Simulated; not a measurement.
# SnO2: S on a O site, part 2 of 4

What does S on a O site do to the electrons of SnO2 (Pa-3 host)? The defect is relaxed in a supercell and its densities are compared with the perfect crystal's.

DFT PBE, scalar-relativistic, plane waves, PAW.

## 4. The neutral defect

input.yaml reads:

```yaml
crystal:
  lattice:
    - [-5.175256, 5.175256, 5.175256]
    - [5.175256, -5.175256, 5.175256]
    - [5.175256, 5.175256, -5.175256]
  atoms:
    - { symbol: Sn, position: [0.4977275432, 0.2460685383, 0.246158763] }
    - { symbol: Sn, position: [0.0005356749, 0.7421216831, 0.2498322328] }
    - { symbol: Sn, position: [0.0041713495, 0.2497263434, 0.7507401304] }
    - { symbol: Sn, position: [0.4996175156, 0.7488459201, 0.7525863358] }
    - { symbol: Sn, position: [0.7485779756, 0.248699488, 0.0020252718] }
    - { symbol: Sn, position: [0.2475519675, 0.7487256502, -0.0026664956] }
    - { symbol: Sn, position: [0.2851288915, 0.2596468013, 0.5189620381], spin: 0.2 }
    - { symbol: Sn, position: [0.7439745382, 0.7403380566, 0.4929425533] }
    - { symbol: Sn, position: [0.7313831188, -0.0094656118, 0.265337453], spin: 0.2 }
    - { symbol: Sn, position: [0.2483386077, 0.4964665289, 0.2456838389] }
    - { symbol: Sn, position: [0.2530357893, 0.0012310016, 0.7494033025] }
    - { symbol: Sn, position: [0.7573707561, 0.4971805125, 0.7500985711] }
    - { symbol: Sn, position: [-0.0150752755, -0.025074585, -0.0348980599], spin: 0.2 }
    - { symbol: Sn, position: [0.5009485423, 0.5016699132, 0.0027454864] }
    - { symbol: Sn, position: [0.5002022445, -0.0031252414, 0.506379605] }
    - { symbol: Sn, position: [0.0046421345, 0.5005880667, 0.501750292] }
    - { symbol: S, position: [0.0005031752, 0.1217941099, 0.2497784643], spin: 0.2 }
    - { symbol: O, position: [0.4984159379, 0.5941731887, 0.2475083785] }
    - { symbol: O, position: [0.5003269241, 0.0962983091, 0.7519500566] }
    - { symbol: O, position: [0.0028298712, 0.5964635969, 0.7500043844] }
    - { symbol: O, position: [0.0889552062, 0.2451440024, -0.0054143823] }
    - { symbol: O, position: [0.5851477567, 0.7519225435, 0.0048637405] }
    - { symbol: O, position: [0.5753520374, 0.24766488, 0.5015725311] }
    - { symbol: O, position: [0.094411363, 0.7502071021, 0.50268197] }
    - { symbol: O, position: [0.2454441251, -0.0031354974, 0.0793718311] }
    - { symbol: O, position: [0.7476790779, 0.4973818876, 0.0908654951] }
    - { symbol: O, position: [0.7487471782, -0.0040925423, 0.5728888813] }
    - { symbol: O, position: [0.2557551777, 0.500388815, 0.5935055767] }
    - { symbol: O, position: [0.6568625603, 0.1567571143, 0.1614254993] }
    - { symbol: O, position: [0.159487556, 0.6563171263, 0.1559506703] }
    - { symbol: O, position: [0.1709986401, 0.1673593161, 0.6652809478] }
    - { symbol: O, position: [0.6775601712, 0.6729653632, 0.6750818558] }
    - { symbol: O, position: [0.3593063583, 0.3563846291, 0.3500722728] }
    - { symbol: O, position: [0.8388732958, 0.8320783415, 0.3391515246] }
    - { symbol: O, position: [0.8377790532, 0.3333012163, 0.8363128241] }
    - { symbol: O, position: [0.340408813, 0.8409601041, 0.8395100145] }
    - { symbol: O, position: [0.2515190739, -0.0062747609, 0.411527526] }
    - { symbol: O, position: [0.749743565, 0.4960362024, 0.4125791953] }
    - { symbol: O, position: [0.7419340326, -0.0023875681, 0.8910593441] }
    - { symbol: O, position: [0.2502957669, 0.5010907399, 0.909960735] }
    - { symbol: O, position: [0.4108652558, 0.2513105644, 5.4299e-05] }
    - { symbol: O, position: [0.9112150055, 0.7426932291, -0.0011892831] }
    - { symbol: O, position: [0.9004096727, 0.2561470968, 0.5084057073] }
    - { symbol: O, position: [0.4140280276, 0.7467886551, 0.5005909266] }
    - { symbol: O, position: [0.0005280092, 0.4300838161, 0.249825153] }
    - { symbol: O, position: [0.4870318713, 0.9120244028, 0.2521643799] }
    - { symbol: O, position: [0.5163381771, 0.4255643387, 0.763292741] }
    - { symbol: O, position: [-0.0018013875, 0.9097687244, 0.7339888548] }
magnetization:
  spin_polarized: true
basis:
  ecutwfc: 420
  fft_grid_basis: typed
kpoints:
  mp_grid: { grid: [2, 2, 2] }
hamiltonian:
  xc: pbe
  pseudopotentials: { kind: paw }
scf:
  occupations: { method: gaussian, width: 0.05 }
output:
  forces: true
  stress: false
  eigenvalues: true
  bader: true
  write_density: true
  volumetric_format: npy
  populations: true
```

The run is started by

```sh
$ dft run input.yaml --threads 4 --pin off --max-ram 10240MiB --backend cpu --events-out ev --progress --plain --runs-dir out
```

Standard output:

```text
Warning: RAYON_NUM_THREADS=4 ignored (pool sized by the plan → 4); use --threads N
[... 10 set-up lines as earlier in the session ...]
Crystal: 48 atoms, lattice volume = 554.441 Å³
Basis set: ecut = 420 eV, 10833 PW (Γ), exchange–correlation on 120×120×120 points (8 copies of the dense FFT grid, shifted against one another)
Bands: 257, of which v1, the nominal top of the filled ones, is band 208 counted from 1 (207 counted from 0)
[... 2 set-up lines as earlier in the session ...]
Magnetic group: BNS 1.1 (UNI 1), of the structure as read, at distance tolerance 8.2e-5 Å
k-points: 8
[... 7 set-up lines as earlier in the session ...]
Initial density: superposition of atomic densities (chi_scale 0.1, normalization cell, long waves kept (reshape's long-wave potential 0.13 eV rms))
Starting moments: Σ|m| = 0.8 μB on 4 of 48 sites
[... 2 set-up lines as earlier in the session ...]
SCF iter   1: F=—  HF=-114879.205999 eV  |F-HF|=—  |Δ(HF+E_count)|=         —  Δρ=4.34e-2 (↑4.15e-2 ↓4.34e-2)  dr2=2.81e1  dr2_m=8.78e-2  M=0.000 μB ∫|m|=0.077 μB  β_m=0.30  ethr=3.10e-3  ⟨swp⟩=5.2  Hψ=15218  notcnv=0  defer=389
preconditioner: auto → Resta (q_TF=auto, 2.601 Å⁻¹)  ε∞=3.7  [insulator: Δε(μ)=0.682 eV  Ē_g=19.402 eV  σ=0.050 eV  W_gap=1.00  n_scr=176 (ndim 8)  ℏωp=32.2 eV  f_vac=0.000  D(μ)=0.00/eV (n_scr^D=0)  ε∞_Penn≈3.7]
spin=Collinear: Resta preconditioning applied to the charge; magnetization (m = ρ↑ − ρ↓) channel mixes plain (no charge-response kernel on spin).
SCF iter   2: F=—  HF=-114874.427545 eV  |F-HF|=—  |Δ(HF+E_count)|=    4.78e0  Δρ=2.85e-2 (↑2.71e-2 ↓2.85e-2)  dr2=1.05e1  dr2_m=4.34e-2  M=0.000 μB ∫|m|=0.061 μB  β_m=0.30  ethr=3.10e-3  ⟨swp⟩=3.0  Hψ=6575  notcnv=0  defer=686
SCF iter   3: F=—  HF=-114872.209324 eV  |F-HF|=—  |Δ(HF+E_count)|=    2.22e0  Δρ=1.24e-2 (↑1.17e-2 ↓1.24e-2)  dr2=1.40e0  dr2_m=2.15e-2  M=0.000 μB ∫|m|=0.053 μB  β_m=0.30  ethr=2.52e-3  ⟨swp⟩=2.7  Hψ=5090  notcnv=0  defer=686
SCF iter   4: F=—  HF=-114872.012046 eV  |F-HF|=—  |Δ(HF+E_count)|=   1.97e-1  Δρ=2.97e-3 (↑2.97e-3 ↓2.61e-3)  dr2=8.16e-2  dr2_m=1.07e-2  M=0.001 μB ∫|m|=0.042 μB  β_m=0.30  ethr=3.36e-4  ⟨swp⟩=3.1  Hψ=8205  notcnv=0  defer=668
SCF iter   5: F=—  HF=-114872.032017 eV  |F-HF|=—  |Δ(HF+E_count)|=   2.00e-2  Δρ=1.94e-3 (↑1.94e-3 ↓1.67e-3)  dr2=2.84e-2  dr2_m=5.37e-3  M=0.000 μB ∫|m|=0.032 μB  β_m=0.30  ethr=1.96e-5  ⟨swp⟩=2.0  Hψ=4996  notcnv=0  defer=668
SCF iter   6: F=—  HF=-114872.054615 eV  |F-HF|=—  |Δ(HF+E_count)|=   2.26e-2  Δρ=9.61e-4 (↑9.61e-4 ↓9.21e-4)  dr2=4.64e-3  dr2_m=2.70e-3  M=0.000 μB ∫|m|=0.024 μB  β_m=0.30  ethr=6.84e-6  ⟨swp⟩=3.0  Hψ=6968  notcnv=0  defer=668
SCF iter   7: F=—  HF=-114872.058593 eV  |F-HF|=—  |Δ(HF+E_count)|=   3.98e-3  Δρ=5.54e-4 (↑5.26e-4 ↓5.54e-4)  dr2=4.47e-4  dr2_m=1.36e-3  M=0.000 μB ∫|m|=0.019 μB  β_m=0.30  ethr=1.12e-6  ⟨swp⟩=2.0  Hψ=4996  notcnv=0  defer=668
Mixer restart at iter 7: flushing history
spin-set hold released at iteration 7 (site moments contracting): the magnetisation degrees of freedom join the quasi-Newton model from the next iteration; the mixer history was flushed
SCF iter   8: F=—  HF=-114872.058771 eV  |F-HF|=—  |Δ(HF+E_count)|=   1.77e-4  Δρ=3.89e-4 (↑3.82e-4 ↓3.89e-4)  dr2=2.22e-4  dr2_m=6.88e-4  M=0.000 μB ∫|m|=0.015 μB  β_m=0.64  ethr=1.07e-7  ⟨swp⟩=1.9  Hψ=5277  notcnv=0  defer=668
SCF iter   9: F=—  HF=-114872.059100 eV  |F-HF|=—  |Δ(HF+E_count)|=   3.30e-4  Δρ=5.56e-5 (↑5.56e-5 ↓5.29e-5)  dr2=4.13e-5  dr2_m=3.91e-6  M=0.000 μB ∫|m|=0.003 μB  β_m=0.62  ethr=5.34e-8  ⟨swp⟩=2.4  Hψ=6681  notcnv=0  defer=668
SCF iter  10: F=—  HF=-114872.058202 eV  |F-HF|=—  |Δ(HF+E_count)|=   8.98e-4  Δρ=2.44e-5 (↑2.00e-5 ↓2.44e-5)  dr2=6.38e-6  dr2_m=9.90e-7  M=0.000 μB ∫|m|=0.002 μB  β_m=0.68  ethr=9.92e-9  ⟨swp⟩=2.0  Hψ=5483  notcnv=0  defer=668
SCF iter  11: F=—  HF=-114872.058207 eV  |F-HF|=—  |Δ(HF+E_count)|=   4.22e-6  Δρ=1.10e-5 (↑1.10e-5 ↓6.78e-6)  dr2=1.25e-6  dr2_m=1.60e-7  M=0.000 μB ∫|m|=0.001 μB  β_m=0.76  ethr=1.53e-9  ⟨swp⟩=2.0  Hψ=5210  notcnv=0  defer=668
SCF iter  12: F=—  HF=-114872.058207 eV  |F-HF|=—  |Δ(HF+E_count)|=   8.90e-7  Δρ=4.37e-6 (↑3.33e-6 ↓4.37e-6)  dr2=2.40e-7  dr2_m=5.66e-9  M=0.000 μB ∫|m|=0.000 μB  β_m=0.69  ethr=2.99e-10  ⟨swp⟩=2.0  Hψ=5493  notcnv=0  defer=668
SCF iter  13: F=—  HF=-114872.058207 eV  |F-HF|=—  |Δ(HF+E_count)|=   1.51e-8  Δρ=8.49e-7 (↑8.49e-7 ↓6.91e-7)  dr2=9.27e-9  dr2_m=7.34e-10  M=-0.000 μB ∫|m|=0.000 μB  β_m=0.73  ethr=2.40e-11  ⟨swp⟩=12.9  Hψ=20329  notcnv=0
SCF iter  14: F=-114872.058207 eV  HF=-114872.058207 eV  |F-HF|=2.49e-9  |Δ(HF+E_count)|=   1.76e-9  Δρ=5.36e-7 (↑4.59e-7 ↓5.36e-7)  dr2=4.08e-9  dr2_m=2.65e-10  M=-0.000 μB ∫|m|=0.000 μB  ethr=2.23e-12  ⟨swp⟩=3.0  Hψ=8873  notcnv=0
SCF 1 converged in 14 iterations: F = -114872.058207 eV  dr2 = 4.08e-9
WARN: the starting moments were not kept: the SCF closed with an absolute magnetisation of 2.5e-5 μB, where they sum to 0.8 μB in size (4 sites). That is at most 0.1 of that sum. Measured as dr2_m measures the in/out step, that magnetisation stands 2.9e-11 eV from none, at or under the dr2_threshold of 1.0e-7 eV: it is no larger than a step whose dr2_m would equal this threshold. The system may hold no moment; this SCF shows only that its start led to no more than that. To try another start: raise the starting moments (crystal.atoms[].spin, magnetization.per_species, magnetization.initial_magnetization, or on a non-collinear deck that types none of these the spinor_matrix: blocks that start its atoms; where the total moment is fixed, keep their sum and leave initial_magnetization as it is; typed ones take the place of any that the run laid by itself, positive ones on a crystal's lanthanoids without a Hubbard term where scf.initial_density.shell_occupations: [] is typed) or, if the notice of its spin-set hold's release reads "site moments contracting" or "site moments show no strong build", lengthen the hold (scf.mixing.spin_hold: { on: { confirm: 4 } }). Each may lead to a state that holds a moment. A second SCF, from the converged charge density, with the starting moments and any scf.initial_density.shell_occupations laid on it anew, would have followed, and was not run: the deck does not ask for one (magnetization.retry_lost_moments is false, the default). To let it run, set magnetization.retry_lost_moments: true and run the deck again, where that key's refused combinations let it; where memory then withholds it, that run's warning says so.
SCF converged after 14 iterations
Magnetization: -0.0000 μB (208.0000 up, 208.0000 down)
Absolute magnetization: 0.0000 μB (∫|ρ↑−ρ↓|, with the PAW one-centre terms)
Spin contamination: 0.0000 ħ² per cell (⟨S²⟩ above its minimum at these occupations)
Per-site moments (μB) at R_I (Å): [(1.1091640606650612e-8, 0.8584378192032176), (6.194744803640206e-9, 0.8680436586111109), (1.1051368789340252e-8, 0.8583706201090252), (1.1042487519261005e-8, 0.8584512981297787), (3.591078554674131e-11, 0.8688103951900544), (5.8591786274602535e-9, 0.8588072165481764), (2.047095871353283e-8, 0.8302881512531656), (2.1565353956613495e-8, 0.8582682146832251), (2.049030132422814e-8, 0.8302683927889418), (-3.711339610579893e-11, 0.8688479646730624), (5.972391911295165e-9, 0.8587844200666739), (2.1444773317575014e-8, 0.8583010324005302), (2.028159649971183e-8, 0.8302471432048295), (5.6120681096341075e-9, 0.8588185755820331), (2.133840462992392e-8, 0.8583161628612115), (2.717845701845885e-10, 0.8688857535212354), (-5.046413295874939e-6, 0.9817628319997959), (1.0060549621374117e-7, 0.8582682146832251), (9.814240233899304e-8, 0.8583161628612115), (9.663270871063121e-8, 0.8583010324005302), (2.8962440610745324e-7, 0.8583706201090252), (3.5958844402481333e-7, 0.8687376869957255), (1.3776529538337362e-7, 0.870132066776525), (5.569546150457192e-8, 0.8680849395933878), (3.593145703868095e-7, 0.8687348738111866), (5.836886089970512e-8, 0.868057001884733), (1.3303497454997676e-7, 0.870161747329649), (2.871618443272928e-7, 0.8584512981297787), (2.8689579747047975e-7, 0.8584378192032176), (5.685977977273902e-8, 0.8680436586111109), (3.59998202456352e-7, 0.8687876816068613), (1.353724781047241e-7, 0.8702018822092288), (4.0577097599953853e-7, 0.8612651028552567), (5.027224770994779e-7, 0.8624562705050443), (6.660009284208154e-8, 0.8619165637880585), (1.0182540481572084e-7, 0.8675759330416521), (5.020764903626689e-7, 0.862441335787519), (6.753953612983392e-8, 0.8618987835329999), (4.0800492342476327e-7, 0.8612681931076135), (1.0403556919640785e-7, 0.8676370082342838), (1.0405361417399574e-7, 0.8675676146114353), (5.051628848219055e-7, 0.8624551984933467), (4.062391527667681e-7, 0.8612386044098718), (6.869584496507401e-8, 0.8619192096176125), (5.348448202816188e-7, 0.872881205821731), (3.3210165789632507e-7, 0.8302683927889418), (3.308909072380235e-7, 0.8302881512531656), (3.3063171486158287e-7, 0.8302471432048295)]
Free energy (F): -114872.058207 eV
Harris-Foulkes:  -114872.058207 eV  (|F-HF|=2.49e-9)
Internal energy: -114872.058182 eV  (E = F + TS)
E sigma→0 (E₀):  -114872.058195 eV
Entropy (-TS):   -0.000026 eV (-0.001 meV/atom)
Fermi energy:    10.996733 eV
--- Per-component energies (eV) ---
  E_band       = -525.784669
  E_kinetic    = 8574.089147
  E_local      = -19888.313049  (includes V_loc(G=0)·N_el)
  E_nonlocal   = 1050.750514
  E_hartree    = 10653.992300
  E_xc         = -8460.767124
  E_vxc        = -4501.946175  (∫ρ·V_xc dr)
  E_paw        = -71858.986503  (= ΣΔE_a)
  E_vpaw       = -7068.422670  (= ΣTr[D̂ρ^β])
  E_aug_tail   = 0.075573  (compensation charges beyond the density's cutoff)
  E_ewald      = -34942.899039
  E_smearing   = -0.000026  (= −TS)
  E_closure    = 0.000000  (closes the sum)
  Σ components = -114872.058207   (vs F -114872.058207, Δ=0.00e0)
--- Forces (eV/Å), atoms counted from 1 ---
  atom   1  Sn     0.02297065    -0.00882335     0.00267915
  atom   2  Sn    -0.00588122     0.00597880    -0.00740628
  atom   3  Sn     0.00111543    -0.02228697     0.01045435
  atom   4  Sn     0.00911368    -0.00139831     0.02180610
  atom   5  Sn    -0.01497452    -0.01238281    -0.00746652
  atom   6  Sn     0.00645700    -0.00629016     0.00230184
  atom   7  Sn    -0.00345087     0.03474049     0.02052636
  atom   8  Sn    -0.00246932     0.00447706     0.00631976
  atom   9  Sn     0.02001697     0.00399764    -0.03492126
  atom  10  Sn    -0.00651364     0.01362915     0.01264720
  atom  11  Sn     0.00129963    -0.00848722     0.00638450
  atom  12  Sn     0.00591685     0.00259336    -0.00401028
  atom  13  Sn    -0.03377255    -0.02123910    -0.00276269
  atom  14  Sn     0.00653529    -0.00131481     0.00747682
  atom  15  Sn    -0.00382686    -0.00509102    -0.00172922
  atom  16  Sn     0.01434425     0.00652645    -0.01322321
  atom  17  S     -0.00448394     0.00575990    -0.00442737
  atom  18  O     -0.00109215    -0.01975253    -0.00880752
  atom  19  O      0.01954012     0.00768919    -0.00092356
  atom  20  O     -0.00741614     0.00027352     0.01979863
  atom  21  O      0.01917904     0.01348133     0.00391737
  atom  22  O     -0.00189500     0.00176570     0.00248268
  atom  23  O      0.00845876    -0.01984204    -0.01246380
  atom  24  O     -0.00442080     0.00161995    -0.00686043
  atom  25  O      0.00228018     0.00312879    -0.00112861
  atom  26  O     -0.00642948     0.00396827    -0.00275249
  atom  27  O     -0.01189079    -0.00942675     0.02131168
  atom  28  O      0.00535815    -0.01900360    -0.01176110
  atom  29  O     -0.01298345    -0.00456658     0.01826639
  atom  30  O     -0.00097495     0.00646115    -0.00419019
  atom  31  O     -0.00328141    -0.00227945    -0.00187041
  atom  32  O      0.01964588     0.01223454     0.00784133
  atom  33  O      0.00054927    -0.01897458    -0.01047109
  atom  34  O     -0.01438077    -0.00138717     0.02322516
  atom  35  O      0.00896654     0.02106439    -0.00878102
  atom  36  O     -0.00353565    -0.00040401     0.00228642
  atom  37  O      0.00150699    -0.02464616    -0.01419811
  atom  38  O     -0.02138877     0.00852623     0.00856330
  atom  39  O      0.01925177     0.01180987     0.00135318
  atom  40  O     -0.00053603    -0.00121962    -0.00415541
  atom  41  O      0.00129940     0.00484827    -0.00032432
  atom  42  O      0.02455234     0.01576108     0.00150492
  atom  43  O     -0.01084432    -0.00384795     0.01727848
  atom  44  O     -0.00801292    -0.00891646    -0.02091505
  atom  45  O     -0.02178705     0.02158764    -0.02226804
  atom  46  O     -0.01799994    -0.00141777     0.00838543
  atom  47  O     -0.00117069    -0.00745858    -0.01790167
  atom  48  O      0.00705064     0.01853839    -0.00109584
  max |Σ_I F_I| component: 4.41e-6 eV/Å
--- Band table (eV; the first three rows and the last of 16) ---
[... 4 lines left out ...]
--- Löwdin populations: 48 sites ---
  site symbol       q [e]    m [muB]
     0     Sn     12.3247     0.0000
     1     Sn     12.3257     0.0000
     2     Sn     12.3246     0.0000
     3     Sn     12.3247     0.0000
     4     Sn     12.3285     0.0000
     5     Sn     12.3093     0.0000
     6     Sn     12.4419    -0.0000
     7     Sn     12.3155     0.0000
     8     Sn     12.4419    -0.0000
     9     Sn     12.3285     0.0000
    10     Sn     12.3093     0.0000
    11     Sn     12.3155     0.0000
    12     Sn     12.4419    -0.0000
    13     Sn     12.3093     0.0000
    14     Sn     12.3155     0.0000
    15     Sn     12.3285     0.0000
    16      S      6.2421    -0.0000
    17      O      6.7834     0.0000
    18      O      6.7834     0.0000
    19      O      6.7834     0.0000
    20      O      6.7878     0.0000
    21      O      6.7891     0.0000
    22      O      6.7706     0.0000
    23      O      6.7797     0.0000
    24      O      6.7891     0.0000
    25      O      6.7797     0.0000
    26      O      6.7706     0.0000
    27      O      6.7878     0.0000
    28      O      6.7878     0.0000
    29      O      6.7797     0.0000
    30      O      6.7891     0.0000
    31      O      6.7705     0.0000
    32      O      6.7837     0.0000
    33      O      6.7845     0.0000
    34      O      6.7859     0.0000
    35      O      6.7827     0.0000
    36      O      6.7845     0.0000
    37      O      6.7859     0.0000
    38      O      6.7837     0.0000
    39      O      6.7827     0.0000
    40      O      6.7827     0.0000
    41      O      6.7844     0.0000
    42      O      6.7837     0.0000
    43      O      6.7859     0.0000
    44      O      6.7646     0.0000
    45      O      6.7765     0.0000
    46      O      6.7764     0.0000
    47      O      6.7764     0.0000
  spilling = 0.004896 (of n_electrons = 416.000000)
--- Bader charges: 48 sites ---
  site symbol  charge [e]  shift [e]    m [muB]
     0     Sn      2.4319     0.0122     0.0000
     1     Sn      2.4385     0.0118     0.0000
     2     Sn      2.4320     0.0122     0.0000
     3     Sn      2.4319     0.0122     0.0000
     4     Sn      2.4330     0.0117     0.0000
     5     Sn      2.4506     0.0127     0.0000
     6     Sn      2.3311     0.0113     0.0000
     7     Sn      2.4424     0.0129     0.0000
     8     Sn      2.3311     0.0113     0.0000
     9     Sn      2.4330     0.0117     0.0000
    10     Sn      2.4506     0.0127     0.0000
    11     Sn      2.4424     0.0129     0.0000
    12     Sn      2.3311     0.0113     0.0000
    13     Sn      2.4505     0.0127     0.0000
    14     Sn      2.4425     0.0129     0.0000
    15     Sn      2.4330     0.0117     0.0000
    16      S     -0.8131     0.0036     0.0000
    17      O     -1.2273     0.0068     0.0000
    18      O     -1.2273     0.0068     0.0000
    19      O     -1.2273     0.0068     0.0000
    20      O     -1.2236     0.0057     0.0000
    21      O     -1.2295     0.0058     0.0000
    22      O     -1.2213     0.0052     0.0000
    23      O     -1.2157     0.0062     0.0000
    24      O     -1.2296     0.0058     0.0000
    25      O     -1.2157     0.0062     0.0000
    26      O     -1.2213     0.0052     0.0000
    27      O     -1.2236     0.0057     0.0000
    28      O     -1.2237     0.0057     0.0000
    29      O     -1.2157     0.0062     0.0000
    30      O     -1.2296     0.0058     0.0000
    31      O     -1.2213     0.0052     0.0000
    32      O     -1.2087     0.0059     0.0000
    33      O     -1.2210     0.0061     0.0000
    34      O     -1.2303     0.0060     0.0000
    35      O     -1.2246     0.0060     0.0000
    36      O     -1.2210     0.0061     0.0000
    37      O     -1.2303     0.0060     0.0000
    38      O     -1.2087     0.0059     0.0000
    39      O     -1.2246     0.0060     0.0000
    40      O     -1.2246     0.0060     0.0000
    41      O     -1.2210     0.0061     0.0000
    42      O     -1.2087     0.0059     0.0000
    43      O     -1.2303     0.0060     0.0000
    44      O     -1.2091     0.0058     0.0000
    45      O     -1.2256     0.0079     0.0000
    46      O     -1.2256     0.0078     0.0000
    47      O     -1.2256     0.0079     0.0000
  estimated error of the sums over rays = 6.6e-4 e
```

It took 2.9 min on 4 threads of Arm Neoverse V2, shared host; peak memory 3.7 GiB.

Density of the defect cell less that of the perfect one in a lattice plane of the grid's cell (edges 8.96 and 8.96 Å, at 0.001 of the third edge), which holds Sn and S and O.

Ten even steps from '0' (-6.42 e/Å³) to '9' (5.67 e/Å³):
```
855555555555555555555579
655555555555555555555566
555555555555555555555555
555555545555554555555444
555555545555545555555455
555555555555555555555665
555555555555555555555555
555555555555555555555555
555555545555555555555555
555555555555545555555555
555555555555555555555555
555555555555555555555555
555555555555555555555555
543355555445555555544555
520055554356655556534555
533455554456555555445555
555555555555555555555555
545555555555555555555555
124555555555555555555554
124555555555555555555554
```
Columns run along the first of these edges and rows up along the second, over one cell in 24 and 20 even steps from the bottom left corner. Atoms in the plane (fractional): Sn at (0.74, 0.25), Sn at (0.25, 0.75), Sn at (0.97, 0.97), Sn at (0.50, 0.50), S at (0.12, 0.25), O at (0.60, 0.75), O at (0.43, 0.25), O at (0.91, 0.73).

(Part 2 of 4 ends here.)
